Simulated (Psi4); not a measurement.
# IBr (iodine monobromide): M06-2X/def2-TZVP (core potential)

Aim: the vertical singlet–triplet gap of IBr (iodine monobromide) at M06-2X/def2-TZVP (core potential), from 2 runs. 

The calculation is run with Psi4 1.11.

29 further runs of the same task are left out: 28 that didn't finish, 1 set aside as unsound or not needed.

**The experiment to reproduce.**

NIST CCCBDB quotes, for the gas: dipole moment 0.74 D.

How close the calculation comes is told below.

## Step 1: The structure to begin with

The species is IBr (2 atoms), meant as a singlet with charge 0. As SMILES, `BrI`. The shape is that of a PBE0-D4/def2-TZVP optimisation.

Bond lengths: Br1–I2 2.464 Å.

## Step 2: A single-point energy at M06-2X/def2-TZVP (core potential)

calc.in reads:

```
memory 2200 MB

molecule {
  0 1
  Br
  I 1 R2

  R2 = 2.46375
  units angstrom
  symmetry c1
}

set {
  puream true
  e_convergence 1e-09
  d_convergence 1e-08
  scf_type pk
  dft_radial_points 99
  dft_spherical_points 590
}

energy_value, wavefunction = energy("m06-2x/def2-TZVP", return_wfn=True)
oeprop(wavefunction, "DIPOLE", "WIBERG_LOWDIN_INDICES", "LOWDIN_CHARGES", title="M06-2X")
print_variables()
```

Started as:

```console
$ psi4 -i calc.in -o calc.out -n 1
```

calc.out:

```text
[...]
    !!!  WARNING: ECP capability is in beta. Please check occupations closely.  !!!
[...]
  Running in c1 symmetry.
[...]
  Nuclear repulsion =  187.937111856418056
[...]
  Multiplicity = 1
[...]
  Nalpha       = 30
  Nbeta        = 30
[...]
    Number of basis functions: 98
[...]
   @RKS iter   1: -2871.50585552034636   -3.79032e+00   1.48933e-02 ADIIS/DIIS
[...]
   @RKS iter  11: -2871.82831182189830   -4.09273e-12   4.64341e-09 DIIS
[...]
    Orbital Energies [Eh]
    ---------------------
    Doubly Occupied:
       1A   -485.400742     2A    -63.385451     3A    -57.205476
       4A    -57.202286     5A    -57.202286     6A     -9.051561
       7A     -7.143252     8A     -6.877307     9A     -6.865600
      10A     -6.865600    11A     -5.140673    12A     -5.124099
      13A     -5.124099    14A     -2.910733    15A     -2.906755
      16A     -2.906755    17A     -2.895912    18A     -2.895911
      19A     -2.108057    20A     -2.102217    21A     -2.102217
      22A     -2.088334    23A     -2.088329    24A     -0.900845
      25A     -0.771186    26A     -0.451293    27A     -0.407461
      28A     -0.407461    29A     -0.323531    30A     -0.323531
[...]
  @RKS Final Energy: -2871.82831182189830
   => Energetics <=
    Nuclear Repulsion Energy =            187.9371118564180563
    One-Electron Energy =               -4474.8291281534447990
    Two-Electron Energy =                1468.7844250343810018
    DFT Exchange-Correlation Energy =     -53.7207205592520509
    Empirical Dispersion Energy =           0.0000000000000000
    VV10 Nonlocal Energy =                  0.0000000000000000
    Total Energy =                      -2871.8283118218982963
[...]
 Multipole Moments:
 ------------------------------------------------------------------------------------
     Multipole            Electronic (a.u.)      Nuclear  (a.u.)        Total (a.u.)
 ------------------------------------------------------------------------------------
 L = 1.  Multiply by 2.5417464519 to convert [e a0] to [Debye]
 Dipole X            :         -0.0000001            0.0000000           -0.0000001
 Dipole Y            :          0.0000000            0.0000000            0.0000000
 Dipole Z            :         56.1654452          -55.8431594            0.3222858
 Magnitude           :                                                    0.3222858
[...]
```

It took 13 s on 1 thread of Intel Xeon Platinum 8259CL at 2.50GHz (Skylake/Cascade Lake), shared host; peak memory 1 GiB.

## Step 3: The triplet: energy and gradient at UM06-2X/def2-TZVP (core potential)

calc.py reads:

```python
import psi4

psi4.set_memory('2200 MB')
psi4.set_num_threads(1)
psi4.set_output_file('run.log', False)

geom = psi4.geometry("""
0 3
Br     0.000000     0.000000    -0.002890
I      0.000000     0.000000     2.460860
symmetry c1
""")

psi4.set_options({
    'reference': 'uks',
    'puream': True,
    'e_convergence': 1e-09,
    'd_convergence': 1e-08,
    'scf_type': 'pk',
    'dft_radial_points': 99,
    'dft_spherical_points': 590,
    'maxiter': 100,
})

e, wfn = psi4.gradient("m06-2x/def2-TZVP", return_wfn=True)
print('gradient / Eh bohr^-1')
print(e.np.round(6))
print(f'energy = {wfn.energy():.10f} Eh')
for k, v in sorted(psi4.core.scalar_variables().items()):
    print(f'{k:45s} {v:18.10f}')
```

Started as:

```console
$ python calc.py
```

run.log:

```text
[...]
    !!!  WARNING: ECP capability is in beta. Please check occupations closely.  !!!
[...]
  Running in c1 symmetry.
[...]
  Nuclear repulsion =  187.937111856418085
[...]
  Multiplicity = 3
[...]
  Nalpha       = 31
  Nbeta        = 29
[...]
    Number of basis functions: 98
[...]
   @UKS iter   1: -2871.41313673553941   -3.69773e+00   1.50979e-02 DIIS/ADIIS
[...]
   @UKS iter  14: -2871.75346727531587   -4.54747e-12   3.54238e-09 DIIS
[...]
   @S^2 Observed:                2.010672796E+00
[...]
    Orbital Energies [Eh]
    ---------------------
    Alpha Occupied:
       1A   -485.369303     2A    -63.354498     3A    -57.174276
       4A    -57.172778     5A    -57.170851     6A     -9.022980
       7A     -7.163109     8A     -6.846292     9A     -6.841739
      10A     -6.836063    11A     -5.158264    12A     -5.151248
      13A     -5.140854    14A     -2.878737    15A     -2.877960
      16A     -2.873807    17A     -2.870649    18A     -2.869928
      19A     -2.129799    20A     -2.128708    21A     -2.119786
      22A     -2.113700    23A     -2.112213    24A     -0.915404
      25A     -0.807216    26A     -0.483474    27A     -0.432099
      28A     -0.408896    29A     -0.352536    30A     -0.333016
      31A     -0.244280
[...]
  @UKS Final Energy: -2871.75346727531587
   => Energetics <=
    Nuclear Repulsion Energy =            187.9371118564180847
    One-Electron Energy =               -4475.3280984145003458
    Two-Electron Energy =                1469.3694311830738570
    DFT Exchange-Correlation Energy =     -53.7319119003068266
    Empirical Dispersion Energy =           0.0000000000000000
    VV10 Nonlocal Energy =                  0.0000000000000000
    Total Energy =                      -2871.7534672753154155
[...]
 Multipole Moments:
 ------------------------------------------------------------------------------------
     Multipole            Electronic (a.u.)      Nuclear  (a.u.)        Total (a.u.)
 ------------------------------------------------------------------------------------
 L = 1.  Multiply by 2.5417464519 to convert [e a0] to [Debye]
 Dipole X            :         -0.0000001            0.0000000           -0.0000001
 Dipole Y            :          0.0000000            0.0000000            0.0000000
 Dipole Z            :         56.5617083          -55.8431594            0.7185489
 Magnitude           :                                                    0.7185489
[...]
  -Total Gradient:
     Atom            X                  Y                   Z
    ------   -----------------  -----------------  -----------------
       1       -0.000000000121     0.000000000015     0.076969474857
       2        0.000000000126    -0.000000000015    -0.077006954682
[...]
```

On the terminal:

```text
gradient / Eh bohr^-1
[[-0.        0.        0.076969]
 [ 0.       -0.       -0.077007]]
energy = -2871.7534672753 Eh
CURRENT ENERGY                                  -2871.7534672753
CURRENT REFERENCE ENERGY                        -2871.7534672753
DD SOLVATION ENERGY                                 0.0000000000
DFT FUNCTIONAL TOTAL ENERGY                     -2871.7534672753
DFT TOTAL ENERGY                                -2871.7534672753
DFT VV10 ENERGY                                     0.0000000000
DFT XC ENERGY                                     -53.7319119003
GRID ELECTRONS ALPHA                               30.9999995904
GRID ELECTRONS BETA                                28.9999996112
GRID ELECTRONS TOTAL                               59.9999992016
NUCLEAR REPULSION ENERGY                          187.9371118564
ONE-ELECTRON ENERGY                             -4475.3280984145
PCM POLARIZATION ENERGY                             0.0000000000
PE ENERGY                                           0.0000000000
SCF ITERATION ENERGY                            -2871.7534672753
SCF ITERATIONS                                     14.0000000000
SCF TOTAL ENERGY                                -2871.7534672753
TWO-ELECTRON ENERGY                              1469.3694311831
XC GRID RADIAL POINTS                              99.0000000000
XC GRID SPHERICAL POINTS                          590.0000000000
XC GRID TOTAL POINTS                           105061.0000000000
```

Wall time 35 s (1 thread of Intel Xeon Platinum 8259CL at 2.50GHz (Skylake/Cascade Lake), shared host); peak memory 1 GiB.

## Step 4: Summary of results

Level: M06-2X/def2-TZVP (core potential).

| quantity | value |
| --- | --- |
| singlet: total energy | -2871.82831 Eh |
| singlet: dipole moment | 0.82 D |
| singlet: HOMO energy | -8.80 eV |
| singlet: LUMO energy | -2.63 eV |
| singlet: HOMO–LUMO gap | 6.17 eV |
| triplet: total energy | -2871.75347 Eh |
| triplet: dipole moment | 1.83 D |
| triplet: HOMO energy (highest over α and β) | -6.65 eV |
| triplet: LUMO energy (lowest over α and β) | -4.35 eV |
| triplet: ⟨S²⟩ | 2.011 |
| triplet: largest force on an atom | 3.960 eV/Å |
| vertical energy of the triplet above the singlet | 2.037 eV |

What this shows: At this shape the triplet lies 2.04 eV (47 kcal/mol) above the singlet. At M06-2X/def2-TZVP: The measured dipole moment is 0.74 D (NIST CCCBDB); the computed value is 0.08 D (11 %) too high.
